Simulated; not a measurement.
# CaWO4: one candidate structure

Aim: relax CaWO4 from this start, structure listed in a database for this formula (C2/c, No. 15), and see where it ends.

Program: an electronic-structure code. Level of theory: DFT PBE, scalar-relativistic, plane waves, PAW. These are calculated values, not measurements.

### 1 The structure to begin with

The structure is monoclinic, space group C2/c (No. 15). The conventional cell has a = 7.412 Å, b = 11.374 Å, c = 5.288 Å, α = 90.00°, β = 133.01°, γ = 90.00°. Ca (site symmetry 2) is surrounded by 8 O at 2.43 to 2.57 Å. W (site symmetry 2) has 4 O at 1.82 to 1.84 Å as nearest neighbours. Around O (site symmetry 1) lie 1 W at 1.82 Å and 2 Ca at 2.46 to 2.48 Å. O (site symmetry 1) has 1 W at 1.84 Å and 2 Ca at 2.43 to 2.57 Å as nearest neighbours.

As a file:

```xyz
12
Lattice="3.7059 -5.6872 0.0000 3.7059 5.6872 0.0000 -3.6071 0.0000 3.8669" Properties=species:S:1:pos:R:3 pbc="T T T"
Ca    1.0005   -1.4505    2.9002
Ca    2.8041    1.4505    0.9667
W     1.0005    4.3629    2.9002
W     2.8041   -4.3629    0.9667
O     4.2390   -3.2992    0.6112
O     1.3692   -3.2992    1.3223
O    -0.4344    3.2992    3.2558
O     2.4354    3.2992    2.5446
O     1.2439   -0.3767    0.5747
O     4.3642   -0.3767    1.3588
O     2.5607    0.3767    3.2923
O    -0.5596    0.3767    2.5081
```

### 2 Probe: one point at the start

The input, input.yaml:

```yaml
crystal:
  lattice:
    - [3.7058641837, -5.687222, 0.0]
    - [3.7058641837, 5.687222, 0.0]
    - [-3.6071280084, 0.0, 3.8669311874]
  atoms:
    - { symbol: Ca, position: [0.627527, 0.372473, 0.75] }
    - { symbol: Ca, position: [0.372473, 0.627527, 0.25] }
    - { symbol: W, position: [0.116432, 0.883568, 0.75] }
    - { symbol: W, position: [0.883568, 0.116432, 0.25] }
    - { symbol: O, position: [0.938902, 0.358789, 0.158048] }
    - { symbol: O, position: [0.641211, 0.061098, 0.341952] }
    - { symbol: O, position: [0.061098, 0.641211, 0.841952] }
    - { symbol: O, position: [0.358789, 0.938902, 0.658048] }
    - { symbol: O, position: [0.273271, 0.20704, 0.148607] }
    - { symbol: O, position: [0.79296, 0.726729, 0.351393] }
    - { symbol: O, position: [0.726729, 0.79296, 0.851393] }
    - { symbol: O, position: [0.20704, 0.273271, 0.648607] }
basis:
  ecutwfc: 420
kpoints:
  mp_grid: { grid: [4, 4, 6] }
hamiltonian:
  xc: pbe
scf:
  occupations: { method: gaussian, width: 0.1 }
  lower_state_search: "off"
output:
  forces: true
  stress: true
  eigenvalues: true
```

Command:

```console
> dft run input.yaml --threads 1 --pin off --max-ram 2560MiB --backend cpu --events-out ev --progress --plain --runs-dir out
```

Standard output:

```text
Warning: RAYON_NUM_THREADS=1 ignored (pool sized by the plan → 1); use --threads N
Engine: dft, aarch64-unknown-linux-gnu
Pseudopotentials: kind: paw
Pseudopotential: Ca, paw, valence charge 10, recommended cutoff 420 eV (normal), Ca.paw
Pseudopotential: W, paw, valence charge 14, recommended cutoff 420 eV (normal), W.paw
Pseudopotential: O, paw, valence charge 6, recommended cutoff 420 eV (normal), O.paw
Functional definition: PBE
  parameter kappa = 0.804
  parameter beta = 0.06672455060314922
  exchange = pbe_x(kappa = kappa, mu = beta*pi^2/3)
  correlation = pbe_c(beta = beta)
Crystal: 12 atoms, lattice volume = 162.999 Å³
Basis set: ecut = 420 eV, 3181 PW (Γ), exchange–correlation on 96×96×72 points (8 copies of the dense FFT grid, shifted against one another)
Bands: 60, of which v1, the nominal top of the filled ones, is band 48 counted from 1 (47 counted from 0)
Symmetry: 4 space group operations
Space group: C2/c (ITA 15), of the structure as read, at distance tolerance 5.5e-5 Å
k-points: 34 of 96
Non-local potential: Ca, projectors of the file, l = 0: 3, l = 1: 2, l = 2: 2
Non-local potential: W, projectors of the file, l = 0: 3, l = 1: 2, l = 2: 2, l = 3: 1
Non-local potential: O, projectors of the file, l = 0: 2, l = 1: 2, l = 2: 1
PAW form: soft (Blöchl's): semilocal exchange-correlation on the pseudo side does not see the compensation charge
PAW one-centre angular grid: Ca, 110 points (default); XC on 64 Gauss nodes
PAW one-centre angular grid: W, 590 points (default); XC on 64 Gauss nodes
PAW one-centre angular grid: O, 110 points (default); XC on 64 Gauss nodes
Initial density: superposition of atomic densities (neutral atoms: chi_scale 0, normalization atom), corrected by the library's trained network
Initial wavefunctions: pseudopotential atomic-orbital guess
Functional: x = pbe(κ = 0.804, μ = 0.2195149727645171), c = pbe(β = 0.06672455060314922)
SCF iter   1: F=—  HF=-28954.855428 eV  |F-HF|=—  |Δ(HF+E_count)|=         —  Δρ=1.60e-3  dr2=2.78e-3  ethr=1.77e-3  ⟨swp⟩=9.3  Hψ=9505  notcnv=0
preconditioner: auto → Resta (q_TF=auto, 2.498 Å⁻¹)  ε∞=4.5  [insulator: Δε(μ)=3.763 eV  Ē_g=13.549 eV  σ=0.100 eV  W_gap=1.00  n_scr=36 (ndim 8)  ℏωp=25.4 eV  f_vac=0.048  D(μ)=0.00/eV (n_scr^D=0)  ε∞_Penn≈4.5]
SCF iter   2: F=—  HF=-28954.856761 eV  |F-HF|=—  |Δ(HF+E_count)|=   1.33e-3  Δρ=8.77e-4  dr2=4.92e-4  ethr=2.89e-6  ⟨swp⟩=2.0  Hψ=3959  notcnv=0
SCF iter   3: F=—  HF=-28954.857221 eV  |F-HF|=—  |Δ(HF+E_count)|=   4.60e-4  Δρ=4.15e-4  dr2=1.53e-4  ethr=5.13e-7  ⟨swp⟩=2.0  Hψ=2731  notcnv=0
automatic band count: iteration 3 solves 57 bands in place of 60: the levels show a gap, and the empty bands left out lie too high to hold charge; the band table lists the bands solved (type scf.n_extra_bands for more)
SCF iter   4: F=—  HF=-28954.857399 eV  |F-HF|=—  |Δ(HF+E_count)|=   1.79e-4  Δρ=7.46e-5  dr2=7.16e-6  ethr=1.59e-7  ⟨swp⟩=2.0  Hψ=2517  notcnv=0
SCF iter   5: F=—  HF=-28954.857332 eV  |F-HF|=—  |Δ(HF+E_count)|=   6.78e-5  Δρ=1.83e-5  dr2=5.50e-7  ethr=7.46e-9  ⟨swp⟩=2.2  Hψ=2786  notcnv=0
SCF iter   6: F=—  HF=-28954.857332 eV  |F-HF|=—  |Δ(HF+E_count)|=   4.02e-7  Δρ=1.39e-5  dr2=3.18e-7  ethr=1.04e-10  ⟨swp⟩=10.3  Hψ=8963  notcnv=0
SCF iter   7: F=-28954.857332 eV  HF=-28954.857332 eV  |F-HF|=4.15e-8  |Δ(HF+E_count)|=   8.42e-9  Δρ=6.96e-6  dr2=8.03e-8  ethr=1.04e-10  ⟨swp⟩=3.0  Hψ=7176  notcnv=0
SCF 1 converged in 7 iterations: F = -28954.857332 eV  dr2 = 8.03e-8
SCF converged after 7 iterations
Free energy (F): -28954.857332 eV
Harris-Foulkes:  -28954.857332 eV  (|F-HF|=4.15e-8)
Internal energy: -28954.857332 eV  (E = F + TS)
E sigma→0 (E₀):  -28954.857332 eV
Fermi energy:    8.784806 eV
--- Per-component energies (eV) ---
  E_band       = -843.447600
  E_kinetic    = 2839.350934
  E_local      = -6510.628859  (includes V_loc(G=0)·N_el)
  E_nonlocal   = 507.918306
  E_hartree    = 2273.212248
  E_xc         = -1394.299812
  E_vxc        = -1566.626434  (∫ρ·V_xc dr)
  E_paw        = -20102.641338  (= ΣΔE_a)
  E_vpaw       = -659.902500  (= ΣTr[D̂ρ^β])
  E_aug_tail   = 0.019430  (compensation charges beyond the density's cutoff)
  E_ewald      = -6567.788240
  E_smearing   = -0.000000  (= −TS)
  E_closure    = -0.000000  (closes the sum)
  Σ components = -28954.857332   (vs F -28954.857332, Δ=0.00e0)
--- Forces (eV/Å), atoms counted from 1 ---
  atom   1  Ca     0.00000000     0.02443718     0.00000000
  atom   2  Ca     0.00000000    -0.02443718     0.00000000
  atom   3  W      0.00000000    -0.23460796     0.00000000
  atom   4  W      0.00000000     0.23460796     0.00000000
  atom   5  O     -0.85277383    -0.67893247     0.20969099
  atom   6  O      0.85277383    -0.67893247    -0.20969099
  atom   7  O      0.85277383     0.67893247    -0.20969099
  atom   8  O     -0.85277383     0.67893247     0.20969099
  atom   9  O     -0.20151698    -0.66434146    -0.87817144
  atom  10  O      0.20151698    -0.66434146     0.87817144
  atom  11  O      0.20151698     0.66434146     0.87817144
  atom  12  O     -0.20151698     0.66434146    -0.87817144
  max |Σ_I F_I| component: 1.11e-16 eV/Å
--- Stress (GPa, compression-positive) ---
       -5.075736       0.000000      -0.145991
        0.000000      -4.505317       0.000000
       -0.145991       0.000000      -6.759846
  P = ⅓ Tr σ = -5.4470 GPa (-54.470 kbar)
--- Band table (eV; the first three rows and the last of 34) ---
  k-point 0: bands = ["-66.9825", "-66.9817", "-31.3362", "-31.3349", "-31.3272", "-31.3105", "-31.2950", "-31.2876", "-30.9779", "-30.9647", "-12.2339", "-12.1255", "-12.1250", "-12.0938", "-12.0807", "-11.9734", "-10.3638", "-9.3231", "-9.2452", "-9.2031", "-9.1611", "-9.1487", "-9.1339", "-9.0000", "2.4062", "2.6348", "2.6619", "2.7463", "2.8706", "3.0580", "3.4040", "3.7513", "3.7878", "3.9501", "4.0197", "4.4009", "4.8141", "4.9484", "5.3213", "5.5604", "5.6000", "5.6242", "5.7873", "5.8882", "6.2223", "6.5159", "6.7150", "6.9087", "10.6608", "11.0646", "11.2078", "11.3040", "12.4509", "12.5640", "12.7856", "12.9760", "13.0208"]
  k-point 1: bands = ["-66.9824", "-66.9817", "-31.3369", "-31.3355", "-31.3253", "-31.3113", "-31.2945", "-31.2886", "-30.9764", "-30.9655", "-12.2387", "-12.1405", "-12.1051", "-12.1022", "-12.1015", "-11.9709", "-10.2183", "-9.4214", "-9.2701", "-9.2208", "-9.2200", "-9.1261", "-9.0795", "-9.0117", "2.4404", "2.5118", "2.6829", "2.8947", "3.0129", "3.2016", "3.4416", "3.7203", "3.7297", "3.8084", "3.9903", "4.3353", "4.7700", "5.0228", "5.2605", "5.5640", "5.6868", "5.7029", "5.8408", "5.8778", "6.2350", "6.4577", "6.4994", "6.7926", "10.7374", "11.1124", "11.1421", "11.3480", "12.3942", "12.6778", "12.6984", "12.9036", "13.1503"]
  k-point 2: bands = ["-66.9823", "-66.9819", "-31.3378", "-31.3367", "-31.3214", "-31.3136", "-31.2930", "-31.2903", "-30.9736", "-30.9679", "-12.2375", "-12.1810", "-12.1222", "-12.1036", "-12.0530", "-11.9777", "-9.9335", "-9.6187", "-9.3972", "-9.2507", "-9.2223", "-9.0941", "-9.0425", "-9.0271", "2.4905", "2.6270", "2.7320", "3.0304", "3.0762", "3.2596", "3.4914", "3.6585", "3.7351", "3.7846", "4.0391", "4.2293", "4.9296", "5.1268", "5.1507", "5.4494", "5.6214", "5.7896", "5.8063", "5.9665", "6.0664", "6.3186", "6.3687", "6.5538", "10.8239", "10.9397", "11.2144", "11.3554", "12.2196", "12.5562", "12.7942", "12.9160", "13.4362"]
  k-point 33: bands = ["-66.9821", "-66.9821", "-31.3342", "-31.3342", "-31.3230", "-31.3230", "-31.2892", "-31.2892", "-30.9708", "-30.9708", "-12.2037", "-12.2037", "-12.1344", "-12.1344", "-11.9936", "-11.9936", "-9.7653", "-9.7653", "-9.3322", "-9.3322", "-9.2271", "-9.2271", "-8.9849", "-8.9849", "2.5525", "2.5525", "2.8831", "2.8831", "3.2963", "3.2963", "3.6978", "3.6978", "3.8967", "3.8967", "4.1313", "4.1313", "4.7190", "4.7190", "5.1913", "5.1913", "5.7059", "5.7059", "5.7961", "5.7961", "6.2605", "6.2605", "6.4458", "6.4458", "10.8493", "10.8493", "11.3046", "11.3046", "12.4926", "12.4926", "13.0505", "13.0505", "13.2395"]
```

Run time: 16 s. Hardware: 1 thread of Arm Neoverse V2, shared host; peak memory 0.55 GiB.

From the probe: pressure -5.4 GPa, largest force 1.12 eV/Å, gap on this mesh 3.75 eV. With stress or forces this large, a rough relaxation on a coarse mesh goes ahead of the careful one.

(Part 1 of 3 ends here.)
